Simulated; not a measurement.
**LaInPt (P-62m): relaxation of cell and ions from a Python script**

What cell does LaInPt (P-62m) relax to? The task is a relaxation of cell and ions, for LaInPt (P-62m).

Program: an electronic-structure code, driven from Python. Level of theory: DFT PBEsol, plane waves, PAW. These are calculated values, not measurements.

### Step 1. The system

Symmetry: P-62m, No. 189, hexagonal system. Conventional cell: a = 7.721 Å, b = 7.721 Å, c = 4.184 Å, α = 90.00°, β = 90.00°, γ = 120.00°. Around La (site symmetry m2m) lie 5 Pt at 3.13 to 3.20 Å and 6 In at 3.36 to 3.48 Å. In (site symmetry m2m) has 4 Pt at 2.82 to 2.97 Å in its first shell of neighbours. Pt (site symmetry -6) has 3 In at 2.97 Å and 6 La at 3.13 Å in its first shell of neighbours. Around Pt (site symmetry -62m) lie 6 In at 2.82 Å and 3 La at 3.20 Å.

lainpt.extxyz, read by the script:

```xyz
9
Lattice="7.72094168 0.0 0.0 -3.86047084 6.68653164 0.0 0.0 0.0 4.1844981" Properties=species:S:1:pos:R:3 pbc="T T T"
La    1.59805356    2.76790997    2.09224905
La   -2.26241728    3.91862167    2.09224905
La    4.52483456    0.00000000    2.09224905
In    2.91491402    5.04877919    0.00000000
In    1.89111364    0.00000000    0.00000000
In   -0.94555682    1.63775245    0.00000000
Pt    3.86047088    2.22884386    0.00000000
Pt   -0.00000004    4.45768778    0.00000000
Pt    0.00000000    0.00000000    2.09224905
```

### Step 2. The code

vcrelax_lainpt.py reads:

```python
from dataclasses import dataclass
import warnings

import dft as az
from ase import Atoms
from ase.io import write
import numpy as np


@dataclass(frozen=True)
class Settings:
    k_density: float = 3.7
    occupations: str = "cold"
    width_ev: float = 0.1
    force_tol: float = 0.05


cfg = Settings()

def edges_and_angles(cell):
    cell = np.asarray(cell)
    a, b, c = np.linalg.norm(cell, axis=1)
    cosines = cell[1] @ cell[2] / (b * c), cell[0] @ cell[2] / (a * c), cell[0] @ cell[1] / (a * b)
    return (a, b, c, *np.degrees(np.arccos(cosines)))

warnings.simplefilter("ignore", az.DeckWarning)

system = az.Crystal.from_extxyz("lainpt.extxyz")

model = (
    system.calculation()
    .functional(az.Functional.PBESOL)
    .pseudopotentials("paw")
    .kpoints(density=cfg.k_density)
    .occupations(cfg.occupations, width=cfg.width_ev)
    .relax(force_tolerance=cfg.force_tol, fix_cell=["angles"])
)
steps = []


def collect(event):
    if event["event"] == "relax_step":
        steps.append(event["data"])


result = model.session().plan().execute(on_event=collect)
r = result.report
for s in steps:
    flag = "" if s["accepted"] else "  (rejected)"
    print("step %2d  E = %.5f eV  largest force component = %.4f eV/A%s" % (s["step"], s["lagrangian_ev"], s["allowed_force_max_ev_ang"], flag))

first, last = steps[0], steps[-1]
symbols = [site.symbol for site in result.lattice.sites]
print(f"energy gained {first['lagrangian_ev'] - last['lagrangian_ev']:.4f} eV in {len(steps) - 1} steps")
for label, vectors in (("before", first["cell_ang"]), ("after", result.lattice.cell_ang)):
    print(label, "a b c (A) {:.4f} {:.4f} {:.4f}  angles {:.2f} {:.2f} {:.2f}".format(*edges_and_angles(vectors)), f" V = {abs(np.linalg.det(vectors)):.3f} A^3")
print("final stress xx yy zz (GPa, compression positive):", np.round(np.diag(r["stress_gpa"]), 3) + 0.0)

print("atom   start x y z (A)              end x y z (A)")
for symbol, a, b in zip(symbols, first["positions_ang"], last["positions_ang"]):
    print(f"{symbol:3s}", " ".join(f"{v:8.4f}" for v in a), "  ", " ".join(f"{v:8.4f}" for v in b))

relaxed = Atoms(symbols, positions=[site.position_ang for site in result.lattice.sites], cell=result.lattice.cell_ang, pbc=True)
write("relaxed.extxyz", relaxed, format="extxyz")

for key in ("converged", "n_iterations", "n_electrons", "n_kpoints", "n_pw", "n_symmetry_ops", "free_energy_ev", "fermi_energy_ev"):
    print(f"{key:18s} {r[key]}")
```

### Step 3. The calls as engine input

The package turns the script's settings into the engine's input:

```yaml
crystal:
  lattice:
    - [7.72094168, 0.0, 0.0]
    - [-3.86047084, 6.68653164, 0.0]
    - [0.0, 0.0, 4.1844981]
  atoms:
    - { symbol: La, position: [0.4139530199534536, 0.4139530206425524, 0.5] }
    - { symbol: La, position: [-6.890988502404618e-10, 0.5860469793574475, 0.5] }
    - { symbol: La, position: [0.5860469807356452, 0.0, 0.5] }
    - { symbol: In, position: [0.7550669703659282, 0.7550669707142821, 0.0] }
    - { symbol: In, position: [0.24493302998242567, 0.0, 0.0] }
    - { symbol: In, position: [-3.483538272725571e-10, 0.244933029285718, 0.0] }
    - { symbol: Pt, position: [0.6666666703518381, 0.333333330342246, 0.0] }
    - { symbol: Pt, position: [0.33333332964816176, 0.6666666696577539, 0.0] }
    - { symbol: Pt, position: [0.0, 0.0, 0.5] }
kpoints:
  mp_grid:
    kspacing: 0.27027027027027023
hamiltonian:
  xc: pbesol
  pseudopotentials:
    kind: paw
scf:
  occupations:
    method: cold
    width: 0.1
relax:
  f_tol: 0.05
  cell:
    fix: [angles]
```

### Step 4. The run

Started as:

```bash
$ python vcrelax_lainpt.py
```

The log of the run:

```text
step  1  E = -72220.20019 eV  largest force component = 0.1055 eV/A
step  2  E = -72220.15419 eV  largest force component = 0.1023 eV/A  (rejected)
step  3  E = -72220.28013 eV  largest force component = 0.0230 eV/A
step  4  E = -72220.28110 eV  largest force component = 0.0061 eV/A
step  5  E = -72220.28116 eV  largest force component = 0.0028 eV/A
step  6  E = -72220.27970 eV  largest force component = 0.0028 eV/A
energy gained 0.0795 eV in 5 steps
before a b c (A) 7.7209 7.7209 4.1845  angles 90.00 90.00 120.00  V = 216.030 A^3
after a b c (A) 7.6335 7.6335 4.1351  angles 90.00 90.00 120.00  V = 208.676 A^3
final stress xx yy zz (GPa, compression positive): [-0.009 -0.009  0.033]
atom   start x y z (A)              end x y z (A)
La    1.5981   2.7679   2.0922      1.5689   2.7174   2.0676
La   -2.2624   3.9186   2.0922     -2.2479   3.8934   2.0676
La    4.5248   0.0000   2.0922      4.4958  -0.0000   2.0676
In    2.9149   5.0488   0.0000      2.8726   4.9755   0.0000
In    1.8911   0.0000   0.0000      1.8883   0.0000   0.0000
In   -0.9456   1.6378   0.0000     -0.9442   1.6353   0.0000
Pt    3.8605   2.2288   0.0000      3.8168   2.2036   0.0000
Pt    0.0000   4.4577   0.0000      0.0000   4.4072   0.0000
Pt    0.0000   0.0000   2.0922     -0.0000  -0.0000   2.0676
converged          True
n_iterations       6
n_electrons        126.0
n_kpoints          28
n_pw               4087
n_symmetry_ops     4
free_energy_ev     -72220.27969557815
fermi_energy_ev    14.742514853832285
```

Wall time 5.2 min (1 thread of Arm Neoverse V1, shared host); peak memory 0.78 GiB.

It wrote relaxed.extxyz:

```xyz
9
Lattice="7.633548620823626 1.158788178276381e-19 0.0 -3.816774310411813 6.610847026656925 0.0 0.0 0.0 4.135129262871105" Properties=species:S:1:pos:R:3 pbc="T T T"
La       1.56889040       2.71739789       2.06756463
La      -2.24788391       3.89344914       2.06756463
La       4.49576782      -0.00000000       2.06756463
In       2.87260694       4.97550116       0.00000000
In       1.88833473       0.00000002       0.00000000
In      -0.94416735       1.63534585       0.00000000
Pt       3.81677432       2.20361569       0.00000000
Pt       0.00000001       4.40723136       0.00000000
Pt      -0.00000001      -0.00000002       2.06756463
```

### Step 5. What the engine kept of the run

The report of the run holds:

```
                                                                  item         value
                                                     SCF cycles in all            43
                                                       k-points solved            28
                                                           plane waves          4087
                                                                 bands            76
                                                     valence electrons           126
                                                      free energy (eV)  -72220.27970
                                                      Fermi level (eV)        14.743
lowest empty less highest filled level on the mesh, by band count (eV)        -1.239
                              pressure (GPa; positive when compressed)          0.01
```

### Step 6. Path of the relaxation

Step by step:

| step | E - E(step 1) (eV/cell) | largest force component (eV/Å) | pressure (GPa) | volume (Å³) |
| --- | --- | --- | --- | --- |
| 1 | 0.0000 | 0.1055 | -3.15 | 216.03 |
| 2 | 0.0460 | 0.1023 | 4.77 | 199.89 |
| 3 | -0.0799 | 0.0230 | -0.26 | 209.26 |
| 4 | -0.0809 | 0.0061 | 0.00 | 208.70 |
| 5 | -0.0810 | 0.0028 | 0.00 | 208.68 |
| 6 | -0.0795 | 0.0028 | 0.01 | 208.68 |

Step 1 is the start. Step 6 repeats the geometry before it on a plane-wave basis chosen anew for that cell, so its energy need not be comparable with the rows above. Step 2 was tried and not accepted.

|  | before | after | change |
| --- | --- | --- | --- |
| a (Å) | 7.721 | 7.634 | -1.1 % |
| b (Å) | 7.721 | 7.634 | -1.1 % |
| c (Å) | 4.184 | 4.135 | -1.2 % |
| volume (Å³/atom) | 24.00 | 23.19 | -3.4 % |
| shortest distance (Å) | 2.820 | 2.800 | -0.7 % |
| space group (0.01 Å) | P-62m | P-62m | same |

### Step 7. What came out

```
                                         quantity                                                                       value
                                      free energy                                         -72220.2797 eV (-8024.4755 eV/atom)
                          moves of the relaxation                                                                           3
energy gained (ahead of the last change of basis)                                                                9.0 meV/atom
                     last largest force component                                                                 0.0028 eV/Å
                        relaxed conventional cell  a = 7.634 Å, b = 7.634 Å, c = 4.135 Å, α = 90.00°, β = 90.00°, γ = 120.00°
                           space group at the end                                                                       P-62m
```

**Reading.** Reading the output:
- The run is spin-unpolarised.
- The mesh is modest for a metal, so energies can be off by several to tens of meV an atom and pressures by half a GPa or more; differences at equal mesh fare better.
- An absolute Fermi energy rests on an arbitrary zero of the periodic potential and has no direct meaning.
- Energies along a relaxation are free energies. Rows at an unchanged volume are solved on a plane-wave basis chosen afresh for that cell, so the energy jumps there and such rows are no steps of the walk.
- Spin-orbit coupling, which matters for elements this heavy, is left out.
- The structure comes from a database of computed cells and needn't be a stable or known phase.
- The script silences the warnings on its input, which a real study should read.
